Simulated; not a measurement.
# Ho4Pd: a trial structure relaxed, part 2 of 2

The task: take a trial cell of Ho4Pd to zero force and stress.

DFT PBE, scalar-relativistic, plane waves, PAW; 4f electrons in the core of a trivalent norm-conserving potential.

### 4 Spin check on a coarse mesh

input.yaml

```yaml
crystal:
  lattice:
    - [5.4156780384, 0.0, 0.0]
    - [0.0, 5.4156780384, 0.0]
    - [0.0, 0.0, 5.4156780384]
  atoms:
    - { symbol: Ho, position: [0.0, 0.5, 0.5] }
    - { symbol: Ho, position: [0.5, 0.5, 0.0] }
    - { symbol: Ho, position: [0.5, 0.0, 0.5] }
    - { symbol: Ho, position: [0.0, 0.0, 0.0] }
    - { symbol: Pd, position: [0.5, 0.5, 0.5], spin: 1.0 }
basis:
  ecutwfc: 690
kpoints:
  mp_grid: { grid: [4, 4, 4] }
hamiltonian:
  xc: pbe
  pseudopotentials:
    kind: paw
    paw: { Ho: "pseudopotentials/pbe/nc/lanthanide_3plus/Ho.nc.paw" }
scf:
  occupations: { method: gaussian, width: 0.1 }
  lower_state_search: "off"
output:
  forces: true
  stress: true
  eigenvalues: true
  populations: true
magnetization:
  spin_polarized: true
```

On the command line:

```sh
dft run input.yaml --threads 1 --pin off --max-ram 2560MiB --backend cpu --events-out ev --progress --plain --runs-dir out
```

The log of the run, shortened:

```text
[...]
SCF converged after 15 iterations
Magnetization: 0.0000 μB (31.0000 up, 31.0000 down)
Absolute magnetization: 0.0000 μB (∫|ρ↑−ρ↓|, with the PAW one-centre terms)
Spin contamination: 0.0000 ħ² per cell (⟨S²⟩ above its minimum at these occupations)
Per-site moments (μB) at R_I (Å): [(9.430265145558636e-7, 1.11698359542), (9.430265144972713e-7, 1.11698359542), (9.430265145132835e-7, 1.11698359542), (1.7349474373464032e-5, 1.5796533495912262), (1.8359913463341683e-6, 1.11698359542)]
Free energy (F): -11778.997026 eV
[...]
E sigma→0 (E₀):  -11778.985623 eV
Entropy (-TS):   -0.022806 eV (-4.561 meV/atom)
Fermi energy:    9.831793 eV
[...]
--- Forces (eV/Å), atoms counted from 1 ---
  atom   1  Ho     0.00000000    -0.00000000     0.00000000
  atom   2  Ho     0.00000000     0.00000000     0.00000000
  atom   3  Ho     0.00000000    -0.00000000     0.00000000
  atom   4  Ho    -0.00000000     0.00000000    -0.00000000
  atom   5  Pd     0.00000000    -0.00000000     0.00000000
[...]
--- Stress (GPa, compression-positive) ---
        0.122768      -0.000000       0.000000
        0.000000       0.122768       0.000000
        0.000000       0.000000       0.122768
  P = ⅓ Tr σ = 0.1228 GPa (1.228 kbar)
--- Band table (eV; the first three rows and the last of 20) ---
[...]
--- Löwdin populations: 5 sites ---
  site symbol       q [e]    m [muB]
     0     Ho     11.1047     0.0000
     1     Ho     11.1047     0.0000
     2     Ho     11.1047     0.0000
     3     Ho     10.9759     0.0000
     4     Pd     17.1593     0.0000
  spilling = 0.008883 (of n_electrons = 62.000000)
```

Wall time 30 s (1 thread of Arm Neoverse V1, shared host); peak memory 0.6 GiB.

Per atom:

```tsv
atom	Löwdin electrons
Ho1	11.10
Ho2	11.10
Ho3	11.10
Ho4	10.98
Pd5	17.16
```

The Löwdin counts miss 0.55 of the 62 electrons, which the atomic orbitals do not span, so they are no charges.

The same cell is solved with trial moments on Pd. The largest site moment that stays is 0.00 μB and the cell's total 0.00 μB. The workflow keeps spin only above 0.25 μB on a site, so the next run goes without spin.

### 5 Relaxation on the finer mesh

The end of the coarse run is made exact in the group found at a tolerance of 0.06 Å and reduced to its primitive cell.

input.yaml: that of step 4 with these lines changed.

```diff
@@ -10,3 +10,3 @@
     - { symbol: Ho, position: [0.0, 0.0, 0.0] }
-    - { symbol: Pd, position: [0.5, 0.5, 0.5], spin: 1.0 }
+    - { symbol: Pd, position: [0.5, 0.5, 0.5] }
 basis:
@@ -14,3 +14,3 @@
 kpoints:
-  mp_grid: { grid: [4, 4, 4] }
+  mp_grid: { grid: [8, 8, 8] }
 hamiltonian:
@@ -22,3 +22,2 @@
   occupations: { method: gaussian, width: 0.1 }
-  lower_state_search: "off"
 output:
@@ -27,4 +26,6 @@
   eigenvalues: true
-  populations: true
-magnetization:
-  spin_polarized: true
+relax:
+  adjacent_minimum: "off"
+  f_tol: 0.01
+  max_steps: 80
+  cell: { stress_tol: 0.05 }
```

On the command line:

```sh
dft run input.yaml --threads 1 --pin off --max-ram 2560MiB --backend cpu --events-out ev --progress --plain --runs-dir out
```

The log of the run, shortened:

```text
Warning: RAYON_NUM_THREADS=1 ignored (pool sized by the plan → 1); use --threads N
Ho: read from a norm-conserving record beside PAW files; such a site has no one-centre terms, and under a hybrid no exact exchange with its core (scaled_semilocal), whatever hamiltonian.pseudopotentials.frozen_core_exchange says
[...]
[... 4 set-up lines as earlier in the session ...]
[...]
Crystal: 5 atoms, lattice volume = 158.840 Å³
Basis set: ecut = 690 eV, 6619 PW (Γ), exchange–correlation on 96×96×96 points (8 copies of the dense FFT grid, shifted against one another)
Bands: 38, of which v1, the nominal top of the filled ones, is band 31 counted from 1 (30 counted from 0)
[... 1 set-up line as earlier in the session ...]
[...]
       -0.035787       0.000000      -0.000000
        0.000000      -0.035787      -0.000000
       -0.000000      -0.000000      -0.035787
  P = ⅓ Tr σ = -0.0358 GPa (-0.358 kbar)
--- Band table (eV; the first three rows and the last of 35) ---
[...]
--- Relaxed structure (2 steps of the walk, 2 accepted, 1 SCFs on fresh bases) ---
  F+E_penalty+E_count = -11778.95537094 eV   max|allowed force component| = 1.976e-29 eV/Å   (the final SCF, on the basis selected at the relaxed cell)
  cell:  # Å, volume = 159.3722 Å³
    - [5.421724960592769, -3.2067485890432003e-35, -1.2037062152420224e-34]
    - [-3.2067485890432003e-35, 5.421724960592769, -8.024708101613482e-36]
    - [-1.2037062152420224e-34, -8.024708101613482e-36, 5.421724960592769]
  atoms:
    - { symbol: Ho, position: [-2.4888853794216664e-38, 0.5, 0.5] }
    - { symbol: Ho, position: [0.5, 0.5, 1.5049074387202452e-38] }
    - { symbol: Ho, position: [0.5, -1.1576211067077293e-38, 0.5] }
    - { symbol: Ho, position: [-1.9100748260678083e-38, -5.209294980184932e-38, -8.103347746954337e-39] }
    - { symbol: Pd, position: [0.5, 0.5, 0.5] }
```

Wall time 84 s (1 thread of Arm Neoverse V1, shared host); peak memory 0.63 GiB.

Relaxation path:

| step | E - E(step 1) (eV/cell) | largest force component (eV/Å) | pressure (GPa) | volume (Å³) |
| --- | --- | --- | --- | --- |
| 1 | 0.0000 | 0.0000 | 0.14 | 158.84 |
| 2 | -0.0001 | 0.0000 | -0.04 | 159.37 |
| 3 | -0.0002 | 0.0000 | -0.04 | 159.37 |

Step 1 is the start. Step 3 repeats the geometry before it on a plane-wave basis chosen anew for that cell, so its energy need not be comparable with the rows above.

|  | before | after | change |
| --- | --- | --- | --- |
| a (Å) | 5.416 | 5.422 | +0.1 % |
| b (Å) | 5.416 | 5.422 | +0.1 % |
| c (Å) | 5.416 | 5.422 | +0.1 % |
| volume (Å³/atom) | 31.77 | 31.87 | +0.3 % |
| shortest distance (Å) | 2.708 | 2.711 | +0.1 % |
| space group (0.01 Å) | Pm-3m | Pm-3m | same |

The run keeps the 48 symmetry operations of the start, so it could not have lowered the symmetry.

### 6 Changed: xc_grid 1, preconditioner none

input.yaml

```yaml
crystal:
  lattice:
    - [5.4217249606, 0.0, 0.0]
    - [0.0, 5.4217249606, 0.0]
    - [0.0, 0.0, 5.4217249606]
  atoms:
    - { symbol: Ho, position: [0.0, 0.5, 0.5] }
    - { symbol: Ho, position: [0.5, 0.5, 0.0] }
    - { symbol: Ho, position: [0.5, 0.0, 0.5] }
    - { symbol: Ho, position: [0.0, 0.0, 0.0] }
    - { symbol: Pd, position: [0.5, 0.5, 0.5] }
basis:
  ecutwfc: 690
  xc_grid: 1
kpoints:
  mp_grid: { grid: [8, 8, 8] }
hamiltonian:
  xc: pbe
  pseudopotentials:
    kind: paw
    paw: { Ho: "pseudopotentials/pbe/nc/lanthanide_3plus/Ho.nc.paw" }
scf:
  occupations: { method: gaussian, width: 0.1 }
  mixing: { preconditioner: none }
output:
  forces: true
  eigenvalues: true
  stress: true
```

On the command line:

```sh
dft run input.yaml --threads 1 --pin off --max-ram 2560MiB --backend cpu --events-out ev --progress --plain --runs-dir out
```

The log of the run, shortened:

```text
Warning: RAYON_NUM_THREADS=1 ignored (pool sized by the plan → 1); use --threads N
Ho: read from a norm-conserving record beside PAW files; such a site has no one-centre terms, and under a hybrid no exact exchange with its core (scaled_semilocal), whatever hamiltonian.pseudopotentials.frozen_core_exchange says
[...]
[... 4 set-up lines as earlier in the session ...]
[...]
Crystal: 5 atoms, lattice volume = 159.372 Å³
Basis set: ecut = 690 eV, 6619 PW (Γ)
Bands: 38, of which v1, the nominal top of the filled ones, is band 31 counted from 1 (30 counted from 0)
[... 1 set-up line as earlier in the session ...]
Space group: Pm-3m (ITA 221), of the structure as read, at distance tolerance 5.4e-5 Å
k-points: 35 of 512
[...]
SCF iter   1: F=—  HF=-11807.608573 eV  |F-HF|=—  |Δ(HF+E_count)|=         —  Δρ=3.25e-1  dr2=3.83e2  ethr=3.10e-3  ⟨swp⟩=7.1  Hψ=5171  notcnv=0
[...]
SCF iter  14: F=-11778.955373 eV  HF=-11778.955373 eV  |F-HF|=1.77e-9  |Δ(HF+E_count)|=   1.06e-7  Δρ=1.01e-6  dr2=2.62e-9  ethr=1.61e-10  ⟨swp⟩=23.3  Hψ=11703  notcnv=0
[...]
SCF converged after 14 iterations
Free energy (F): -11778.955373 eV
[...]
E sigma→0 (E₀):  -11778.934078 eV
Entropy (-TS):   -0.042590 eV (-8.518 meV/atom)
Fermi energy:    9.844750 eV
[...]
--- Forces (eV/Å), atoms counted from 1 ---
  atom   1  Ho     0.00000000     0.00000000     0.00000000
  atom   2  Ho    -0.00000000    -0.00000000     0.00000000
  atom   3  Ho     0.00000000    -0.00000000    -0.00000000
  atom   4  Ho    -0.00000000     0.00000000     0.00000000
  atom   5  Pd     0.00000000     0.00000000     0.00000000
[...]
--- Stress (GPa, compression-positive) ---
       -0.035811       0.000000       0.000000
        0.000000      -0.035811      -0.000000
        0.000000      -0.000000      -0.035811
  P = ⅓ Tr σ = -0.0358 GPa (-0.358 kbar)
--- Band table (eV; the first three rows and the last of 35) ---
[...]
```

It took 52 s on 1 thread of Arm Neoverse V1, shared host; peak memory 0.59 GiB.

```tsv
run	ending	energy change	pressure (GPa)	gap (eV)	force (eV/Å)	cycles	time
step 5	converged	0	0.0	0.00	0.00	-	84 s
variant	converged	0.0 meV/atom	0.0	0.00	0.00	14	52 s
```

Changing the numerical grids and mixing leaves the energy as it was (0.0 meV/atom).

### 7 What came out

What follows sums up all 2 parts. Changes of volume or cell count from the first structure of part 1.

| quantity | value |
| --- | --- |
| symmetry at the end (tolerance 0.05 Å) | space group Pm-3m (No. 221) |
| conventional cell | a = 5.422 Å, b = 5.422 Å, c = 5.422 Å, α = 90.00°, β = 90.00°, γ = 90.00° |
| volume | 31.87 Å³/atom |
| energy over the elements | -0.11 eV/atom |
| gap on the mesh | none (metal) |

In words: The space group Pm-3m (No. 221) is kept, and the volume per atom grows by 57.2 % from the first guess. It lies below the elements, which doesn't yet make it stable: competing phases were not computed in this session. No finished test with a distortion of lower symmetry is shown, so the end may be a saddle point. The runs treat Ho without spin-orbit coupling. The lanthanide's 4f electrons sit in the core of its potential, so it is trivalent by construction and shows no f bands or moments. Other magnetic orders were not searched.
